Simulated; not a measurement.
# InO₂ (doublet): PBE0, B3LYP over a scan of the distance In1–O2, def2-SVP, part 2 of 2

The steps go on from the part before.

## Step 13: B3LYP, 1.520 Å

in.yaml

```yaml
crystal:
  periodic: [false, false, false]
  atoms:
    - {symbol: In, position_ang: [0.000000, 0.000000, -0.114115]}
    - {symbol: O, position_ang: [0.000000, 0.000000, -1.634115]}
    - {symbol: O, position_ang: [0.000000, 0.000000, 1.748230]}
basis:
  gaussian: {orbitals: def2-SVP}
magnetization: {spin_polarized: true, initial_magnetization: 1}
hamiltonian: {xc: {name: B3LYP}}
```

The run is started by

```sh
$ dft run in.yaml --threads 1 --pin off --events-out ev --progress --plain --max-ram 2393MiB
```

Standard output (excerpt; [...] marks lines left out):

```text
Functional definition: B3LYP
  name "B3LYP"
  cite "Stephens, Devlin, Chabalowski & Frisch, J. Phys. Chem. 98, 11623 (1994) doi:10.1021/j100096a001"
  cite "Becke, Phys. Rev. A 38, 3098 (1988) doi:10.1103/PhysRevA.38.3098"
  cite "Lee, Yang & Parr, Phys. Rev. B 37, 785 (1988) doi:10.1103/PhysRevB.37.785"
  cite "Vosko, Wilk & Nusair, Can. J. Phys. 58, 1200 (1980) doi:10.1139/p80-159"
[...]
596 factors; integrals over basis functions are off by at most 2.4e-4 eV
[...]
mean field -9258.98198993 eV, -340.2613121666 hartree, gradient 4.6e-5 eV, S^2 0.761117; 1 other end points of the search recorded, 0 dependent functions left out
reference -9258.98220272 eV, -340.2613199865 hartree; 19, 18 occupied and 35, 36 virtual orbitals, 596 factors
Total energy: -9258.98220272 eV, -340.2613199865 hartree
```

It took 2.2 s on 1 thread of Intel Xeon Platinum 8375C at 2.90GHz, shared host.

From the report: ⟨S²⟩ of the determinant 0.761 (pure doublet: 0.75).

## Step 14: B3LYP, 1.699 Å

in.yaml

```yaml
crystal:
  periodic: [false, false, false]
  atoms:
    - {symbol: In, position_ang: [0.000000, 0.000000, -0.054448]}
    - {symbol: O, position_ang: [0.000000, 0.000000, -1.753448]}
    - {symbol: O, position_ang: [0.000000, 0.000000, 1.807897]}
basis:
  gaussian: {orbitals: def2-SVP}
magnetization: {spin_polarized: true, initial_magnetization: 1}
hamiltonian: {xc: {name: B3LYP}}
```

The command is unchanged.

Standard output (excerpt; [...] marks lines left out):

```text
Functional definition: B3LYP
  name "B3LYP"
  cite "Stephens, Devlin, Chabalowski & Frisch, J. Phys. Chem. 98, 11623 (1994) doi:10.1021/j100096a001"
  cite "Becke, Phys. Rev. A 38, 3098 (1988) doi:10.1103/PhysRevA.38.3098"
  cite "Lee, Yang & Parr, Phys. Rev. B 37, 785 (1988) doi:10.1103/PhysRevB.37.785"
  cite "Vosko, Wilk & Nusair, Can. J. Phys. 58, 1200 (1980) doi:10.1139/p80-159"
[...]
594 factors; integrals over basis functions are off by at most 2.4e-4 eV
[...]
mean field -9261.72552331 eV, -340.3621351587 hartree, gradient 3.8e-5 eV, S^2 0.778498; 4 other end points of the search recorded, 0 dependent functions left out
reference -9261.72573247 eV, -340.3621428449 hartree; 19, 18 occupied and 35, 36 virtual orbitals, 594 factors
Total energy: -9261.72573247 eV, -340.3621428449 hartree
```

Wall time 2.5 s (1 thread of Intel Xeon Platinum 8375C at 2.90GHz, shared host).

From the report: ⟨S²⟩ of the determinant 0.778 (pure doublet: 0.75).

## Step 15: B3LYP, 1.862 Å

in.yaml

```yaml
crystal:
  periodic: [false, false, false]
  atoms:
    - {symbol: In, position_ang: [0.000000, 0.000000, 0.000000]}
    - {symbol: O, position_ang: [0.000000, 0.000000, -1.862345]}
    - {symbol: O, position_ang: [0.000000, 0.000000, 1.862345]}
basis:
  gaussian: {orbitals: def2-SVP}
magnetization: {spin_polarized: true, initial_magnetization: 1}
hamiltonian: {xc: {name: B3LYP}}
```

The command is unchanged.

Standard output (excerpt; [...] marks lines left out):

```text
Functional definition: B3LYP
  name "B3LYP"
  cite "Stephens, Devlin, Chabalowski & Frisch, J. Phys. Chem. 98, 11623 (1994) doi:10.1021/j100096a001"
  cite "Becke, Phys. Rev. A 38, 3098 (1988) doi:10.1103/PhysRevA.38.3098"
  cite "Lee, Yang & Parr, Phys. Rev. B 37, 785 (1988) doi:10.1103/PhysRevB.37.785"
  cite "Vosko, Wilk & Nusair, Can. J. Phys. 58, 1200 (1980) doi:10.1139/p80-159"
[...]
591 factors; integrals over basis functions are off by at most 2.4e-4 eV
[...]
mean field -9262.35279653 eV, -340.3851870243 hartree, gradient 2.8e-5 eV, S^2 0.805821; 3 other end points of the search recorded, 0 dependent functions left out
reference -9262.35300459 eV, -340.3851946703 hartree; 19, 18 occupied and 35, 36 virtual orbitals, 591 factors
Total energy: -9262.35300459 eV, -340.3851946703 hartree
```

Wall time 2.4 s (1 thread of Intel Xeon Platinum 8375C at 2.90GHz, shared host).

From the report: ⟨S²⟩ of the determinant 0.806 (pure doublet: 0.75).

## Step 16: B3LYP, 2.088 Å

in.yaml

```yaml
crystal:
  periodic: [false, false, false]
  atoms:
    - {symbol: In, position_ang: [0.000000, 0.000000, -0.075218]}
    - {symbol: O, position_ang: [0.000000, 0.000000, 2.012782]}
    - {symbol: O, position_ang: [0.000000, 0.000000, -1.937563]}
basis:
  gaussian: {orbitals: def2-SVP}
magnetization: {spin_polarized: true, initial_magnetization: 1}
hamiltonian: {xc: {name: B3LYP}}
```

Launched as before.

Standard output (excerpt; [...] marks lines left out):

```text
Functional definition: B3LYP
  name "B3LYP"
  cite "Stephens, Devlin, Chabalowski & Frisch, J. Phys. Chem. 98, 11623 (1994) doi:10.1021/j100096a001"
  cite "Becke, Phys. Rev. A 38, 3098 (1988) doi:10.1103/PhysRevA.38.3098"
  cite "Lee, Yang & Parr, Phys. Rev. B 37, 785 (1988) doi:10.1103/PhysRevB.37.785"
  cite "Vosko, Wilk & Nusair, Can. J. Phys. 58, 1200 (1980) doi:10.1139/p80-159"
[...]
591 factors; integrals over basis functions are off by at most 2.4e-4 eV
[...]
mean field -9262.27966777 eV, -340.3824995920 hartree, gradient 1.9e-5 eV, S^2 0.766928; 3 other end points of the search recorded, 0 dependent functions left out
reference -9262.27987497 eV, -340.3825072063 hartree; 19, 18 occupied and 35, 36 virtual orbitals, 591 factors
Total energy: -9262.27987497 eV, -340.3825072063 hartree
```

Wall time 2.7 s (1 thread of Intel Xeon Platinum 8375C at 2.90GHz, shared host).

From the report: ⟨S²⟩ of the determinant 0.767 (pure doublet: 0.75).

From 1.862 Å: +1.7 kcal/mol.

## Step 17: B3LYP, 2.311 Å

in.yaml

```yaml
crystal:
  periodic: [false, false, false]
  atoms:
    - {symbol: In, position_ang: [0.000000, 0.000000, 0.149552]}
    - {symbol: O, position_ang: [0.000000, 0.000000, -2.161448]}
    - {symbol: O, position_ang: [0.000000, 0.000000, 2.011897]}
basis:
  gaussian: {orbitals: def2-SVP}
magnetization: {spin_polarized: true, initial_magnetization: 1}
hamiltonian: {xc: {name: B3LYP}}
```

Same command.

Standard output (excerpt; [...] marks lines left out):

```text
Functional definition: B3LYP
  name "B3LYP"
  cite "Stephens, Devlin, Chabalowski & Frisch, J. Phys. Chem. 98, 11623 (1994) doi:10.1021/j100096a001"
  cite "Becke, Phys. Rev. A 38, 3098 (1988) doi:10.1103/PhysRevA.38.3098"
  cite "Lee, Yang & Parr, Phys. Rev. B 37, 785 (1988) doi:10.1103/PhysRevB.37.785"
  cite "Vosko, Wilk & Nusair, Can. J. Phys. 58, 1200 (1980) doi:10.1139/p80-159"
[...]
591 factors; integrals over basis functions are off by at most 2.4e-4 eV
[...]
mean field -9261.81371110 eV, -340.3653760002 hartree, gradient 3.8e-5 eV, S^2 0.811191; 3 other end points of the search recorded, 0 dependent functions left out
reference -9261.81391596 eV, -340.3653835286 hartree; 19, 18 occupied and 35, 36 virtual orbitals, 591 factors
Total energy: -9261.81391596 eV, -340.3653835286 hartree
```

It took 2.4 s on 1 thread of Intel Xeon Platinum 8375C at 2.90GHz, shared host.

From the report: ⟨S²⟩ of the determinant 0.811 (pure doublet: 0.75).

From 1.862 Å: +12.4 kcal/mol.

## Step 18: B3LYP, 2.607 Å

in.yaml

```yaml
crystal:
  periodic: [false, false, false]
  atoms:
    - {symbol: In, position_ang: [0.000000, 0.000000, 0.248218]}
    - {symbol: O, position_ang: [0.000000, 0.000000, -2.358782]}
    - {symbol: O, position_ang: [0.000000, 0.000000, 2.110563]}
basis:
  gaussian: {orbitals: def2-SVP}
magnetization: {spin_polarized: true, initial_magnetization: 1}
hamiltonian: {xc: {name: B3LYP}}
```

Same command.

Standard output (excerpt; [...] marks lines left out):

```text
Functional definition: B3LYP
  name "B3LYP"
  cite "Stephens, Devlin, Chabalowski & Frisch, J. Phys. Chem. 98, 11623 (1994) doi:10.1021/j100096a001"
  cite "Becke, Phys. Rev. A 38, 3098 (1988) doi:10.1103/PhysRevA.38.3098"
  cite "Lee, Yang & Parr, Phys. Rev. B 37, 785 (1988) doi:10.1103/PhysRevB.37.785"
  cite "Vosko, Wilk & Nusair, Can. J. Phys. 58, 1200 (1980) doi:10.1139/p80-159"
[...]
591 factors; integrals over basis functions are off by at most 2.9e-4 eV
[...]
mean field -9261.11070568 eV, -340.3395410276 hartree, gradient 3.0e-5 eV, S^2 1.155730; 4 other end points of the search recorded, 0 dependent functions left out
reference -9261.11091167 eV, -340.3395485975 hartree; 19, 18 occupied and 35, 36 virtual orbitals, 591 factors
Total energy: -9261.11091167 eV, -340.3395485975 hartree
```

It took 3.9 s on 1 thread of Intel Xeon Platinum 8375C at 2.90GHz, shared host.

From the report: ⟨S²⟩ of the determinant 1.156 (pure doublet: 0.75).

From 1.862 Å: +28.6 kcal/mol.

## Step 19: B3LYP, 2.960 Å

in.yaml

```yaml
crystal:
  periodic: [false, false, false]
  atoms:
    - {symbol: In, position_ang: [0.000000, 0.000000, 0.365885]}
    - {symbol: O, position_ang: [0.000000, 0.000000, -2.594115]}
    - {symbol: O, position_ang: [0.000000, 0.000000, 2.228230]}
basis:
  gaussian: {orbitals: def2-SVP}
magnetization: {spin_polarized: true, initial_magnetization: 1}
hamiltonian: {xc: {name: B3LYP}}
```

Launched as before.

Standard output (excerpt; [...] marks lines left out):

```text
Functional definition: B3LYP
  name "B3LYP"
  cite "Stephens, Devlin, Chabalowski & Frisch, J. Phys. Chem. 98, 11623 (1994) doi:10.1021/j100096a001"
  cite "Becke, Phys. Rev. A 38, 3098 (1988) doi:10.1103/PhysRevA.38.3098"
  cite "Lee, Yang & Parr, Phys. Rev. B 37, 785 (1988) doi:10.1103/PhysRevB.37.785"
  cite "Vosko, Wilk & Nusair, Can. J. Phys. 58, 1200 (1980) doi:10.1139/p80-159"
[...]
591 factors; integrals over basis functions are off by at most 3.2e-4 eV
[...]
mean field -9260.60396422 eV, -340.3209186222 hartree, gradient 6.6e-6 eV, S^2 1.485275; 7 other end points of the search recorded, 0 dependent functions left out
reference -9260.60417104 eV, -340.3209262228 hartree; 19, 18 occupied and 35, 36 virtual orbitals, 591 factors
Total energy: -9260.60417104 eV, -340.3209262228 hartree
```

Run time: 7 s. Hardware: 1 thread of Intel Xeon Platinum 8375C at 2.90GHz, shared host.

From the report: ⟨S²⟩ of the determinant 1.485 (pure doublet: 0.75). The determinant is far from a pure spin state, so its energy mixes those of several spin states (harmless only where they are near-degenerate, as at dissociation).

From 1.862 Å: +40.3 kcal/mol.

## Step 20: B3LYP, 3.379 Å

in.yaml

```yaml
crystal:
  periodic: [false, false, false]
  atoms:
    - {symbol: In, position_ang: [0.000000, 0.000000, 0.505552]}
    - {symbol: O, position_ang: [0.000000, 0.000000, -2.873448]}
    - {symbol: O, position_ang: [0.000000, 0.000000, 2.367897]}
basis:
  gaussian: {orbitals: def2-SVP}
magnetization: {spin_polarized: true, initial_magnetization: 1}
hamiltonian: {xc: {name: B3LYP}}
```

Launched as before.

Standard output (excerpt; [...] marks lines left out):

```text
Functional definition: B3LYP
  name "B3LYP"
  cite "Stephens, Devlin, Chabalowski & Frisch, J. Phys. Chem. 98, 11623 (1994) doi:10.1021/j100096a001"
  cite "Becke, Phys. Rev. A 38, 3098 (1988) doi:10.1103/PhysRevA.38.3098"
  cite "Lee, Yang & Parr, Phys. Rev. B 37, 785 (1988) doi:10.1103/PhysRevB.37.785"
  cite "Vosko, Wilk & Nusair, Can. J. Phys. 58, 1200 (1980) doi:10.1139/p80-159"
[...]
591 factors; integrals over basis functions are off by at most 2.6e-4 eV
[...]
mean field -9260.31781832 eV, -340.3104029544 hartree, gradient 9.1e-6 eV, S^2 1.652455; 10 other end points of the search recorded, 0 dependent functions left out
reference -9260.31802248 eV, -340.3104104570 hartree; 19, 18 occupied and 35, 36 virtual orbitals, 591 factors
Total energy: -9260.31802248 eV, -340.3104104570 hartree
```

It took 11 s on 1 thread of Intel Xeon Platinum 8375C at 2.90GHz, shared host.

From the report: ⟨S²⟩ of the determinant 1.652 (pure doublet: 0.75). The determinant is far from a pure spin state, so its energy mixes those of several spin states (harmless only where they are near-degenerate, as at dissociation).

From 1.862 Å: +46.9 kcal/mol.

## Step 21: B3LYP, 4.047 Å

in.yaml

```yaml
crystal:
  periodic: [false, false, false]
  atoms:
    - {symbol: In, position_ang: [0.000000, 0.000000, 0.728218]}
    - {symbol: O, position_ang: [0.000000, 0.000000, -3.318782]}
    - {symbol: O, position_ang: [0.000000, 0.000000, 2.590563]}
basis:
  gaussian: {orbitals: def2-SVP}
magnetization: {spin_polarized: true, initial_magnetization: 1}
hamiltonian: {xc: {name: B3LYP}}
```

The command is unchanged.

Standard output (excerpt; [...] marks lines left out):

```text
Functional definition: B3LYP
  name "B3LYP"
  cite "Stephens, Devlin, Chabalowski & Frisch, J. Phys. Chem. 98, 11623 (1994) doi:10.1021/j100096a001"
  cite "Becke, Phys. Rev. A 38, 3098 (1988) doi:10.1103/PhysRevA.38.3098"
  cite "Lee, Yang & Parr, Phys. Rev. B 37, 785 (1988) doi:10.1103/PhysRevB.37.785"
  cite "Vosko, Wilk & Nusair, Can. J. Phys. 58, 1200 (1980) doi:10.1139/p80-159"
[...]
591 factors; integrals over basis functions are off by at most 3.4e-4 eV
[...]
mean field -9260.16030784 eV, -340.3046145509 hartree, gradient 2.3e-6 eV, S^2 1.759342; 10 other end points of the search recorded, 0 dependent functions left out
reference -9260.16052397 eV, -340.3046224938 hartree; 19, 18 occupied and 35, 36 virtual orbitals, 591 factors
Total energy: -9260.16052397 eV, -340.3046224938 hartree
```

It took 15 s on 1 thread of Intel Xeon Platinum 8375C at 2.90GHz, shared host.

From the report: ⟨S²⟩ of the determinant 1.759 (pure doublet: 0.75). The determinant is far from a pure spin state, so its energy mixes those of several spin states (harmless only where they are near-degenerate, as at dissociation).

From 1.862 Å: +50.6 kcal/mol.

## Step 22: B3LYP, 4.953 Å

in.yaml

```yaml
crystal:
  periodic: [false, false, false]
  atoms:
    - {symbol: In, position_ang: [0.000000, 0.000000, 1.030218]}
    - {symbol: O, position_ang: [0.000000, 0.000000, -3.922782]}
    - {symbol: O, position_ang: [0.000000, 0.000000, 2.892563]}
basis:
  gaussian: {orbitals: def2-SVP}
magnetization: {spin_polarized: true, initial_magnetization: 1}
hamiltonian: {xc: {name: B3LYP}}
```

Launched as before.

Standard output (excerpt; [...] marks lines left out):

```text
Functional definition: B3LYP
  name "B3LYP"
  cite "Stephens, Devlin, Chabalowski & Frisch, J. Phys. Chem. 98, 11623 (1994) doi:10.1021/j100096a001"
  cite "Becke, Phys. Rev. A 38, 3098 (1988) doi:10.1103/PhysRevA.38.3098"
  cite "Lee, Yang & Parr, Phys. Rev. B 37, 785 (1988) doi:10.1103/PhysRevB.37.785"
  cite "Vosko, Wilk & Nusair, Can. J. Phys. 58, 1200 (1980) doi:10.1139/p80-159"
[...]
591 factors; integrals over basis functions are off by at most 5.0e-4 eV
[...]
mean field -9260.12992115 eV, -340.3034978607 hartree, gradient 2.7e-6 eV, S^2 1.763961; 5 other end points of the search recorded, 0 dependent functions left out
reference -9260.13014482 eV, -340.3035060806 hartree; 19, 18 occupied and 35, 36 virtual orbitals, 591 factors
Total energy: -9260.13014482 eV, -340.3035060806 hartree
```

It took 16 s on 1 thread of Intel Xeon Platinum 8375C at 2.90GHz, shared host.

From the report: ⟨S²⟩ of the determinant 1.764 (pure doublet: 0.75). The determinant is far from a pure spin state, so its energy mixes those of several spin states (harmless only where they are near-degenerate, as at dissociation).

From 1.862 Å: +51.3 kcal/mol.

## Step 23: B3LYP, 6.468 Å

in.yaml

```yaml
crystal:
  periodic: [false, false, false]
  atoms:
    - {symbol: In, position_ang: [0.000000, 0.000000, -1.535218]}
    - {symbol: O, position_ang: [0.000000, 0.000000, 4.932782]}
    - {symbol: O, position_ang: [0.000000, 0.000000, -3.397563]}
basis:
  gaussian: {orbitals: def2-SVP}
magnetization: {spin_polarized: true, initial_magnetization: 1}
hamiltonian: {xc: {name: B3LYP}}
```

The command is unchanged.

Standard output (excerpt; [...] marks lines left out):

```text
Functional definition: B3LYP
  name "B3LYP"
  cite "Stephens, Devlin, Chabalowski & Frisch, J. Phys. Chem. 98, 11623 (1994) doi:10.1021/j100096a001"
  cite "Becke, Phys. Rev. A 38, 3098 (1988) doi:10.1103/PhysRevA.38.3098"
  cite "Lee, Yang & Parr, Phys. Rev. B 37, 785 (1988) doi:10.1103/PhysRevB.37.785"
  cite "Vosko, Wilk & Nusair, Can. J. Phys. 58, 1200 (1980) doi:10.1139/p80-159"
[...]
591 factors; integrals over basis functions are off by at most 2.5e-4 eV
[...]
mean field -9260.11124333 eV, -340.3028114634 hartree, gradient 3.2e-6 eV, S^2 1.763900; 6 other end points of the search recorded, 0 dependent functions left out
reference -9260.11147779 eV, -340.3028200799 hartree; 19, 18 occupied and 35, 36 virtual orbitals, 591 factors
Total energy: -9260.11147779 eV, -340.3028200799 hartree
```

Run time: 18 s. Hardware: 1 thread of Intel Xeon Platinum 8375C at 2.90GHz, shared host.

From the report: ⟨S²⟩ of the determinant 1.764 (pure doublet: 0.75). The determinant is far from a pure spin state, so its energy mixes those of several spin states (harmless only where they are near-degenerate, as at dissociation).

From 1.862 Å: +51.7 kcal/mol.

## Step 24: The comparison

No level is safe as a reference over these points; UCCSD(T) serves as a yardstick only. It comes from earlier runs at the same points. Energies in kcal/mol, counted from 1.862 Å; blanks weren't run or aren't comparable.

```csv
level,1.520 Å,1.699 Å,1.862 Å,2.088 Å,2.311 Å,2.607 Å,2.960 Å,3.379 Å,4.047 Å,4.953 Å,6.468 Å
UCCSD(T),86.2,16.3,0.0,-3.3,7.4,25.3,36.3,39.8,40.5,40.9,41.2
PBE0,73.2,12.3,0.0,1.1,12.4,28.8,40.0,46.1,48.9,49.6,50.1
B3LYP,77.7,14.5,0.0,1.7,12.4,28.6,40.3,46.9,50.6,51.3,51.7
```

Largest miss and mean time a point (UCCSD(T) took 57 s a point; shared hosts):

```csv
level,largest miss (kcal/mol),where,time a point
PBE0,-13.0,1.520 Å,8.3 s
B3LYP,+10.5,6.468 Å,7.5 s
```

## Step 25: Results

What follows sums up all 2 parts.

| quantity | value |
| --- | --- |
| span of the UCCSD(T) curve | 89.5 kcal/mol |
| largest miss, PBE0 | -13.0 kcal/mol (1.520 Å) |
| largest miss, B3LYP | +10.5 kcal/mol (6.468 Å) |

In words: Of the functionals, B3LYP keep the smallest largest miss at the points compared (at most 10.5 kcal/mol) and PBE0 strays most (13.0 kcal/mol, at 1.520 Å). PBE0, B3LYP clearly break the spin symmetry at some points (⟨S²⟩ up to 1.02 above the pure value), so energy there is bought with a mixed spin. Functionals and the yardstick converge differently with the basis, so part of each miss in def2-SVP is the basis. The yardstick itself may be off where one determinant is a poor start.
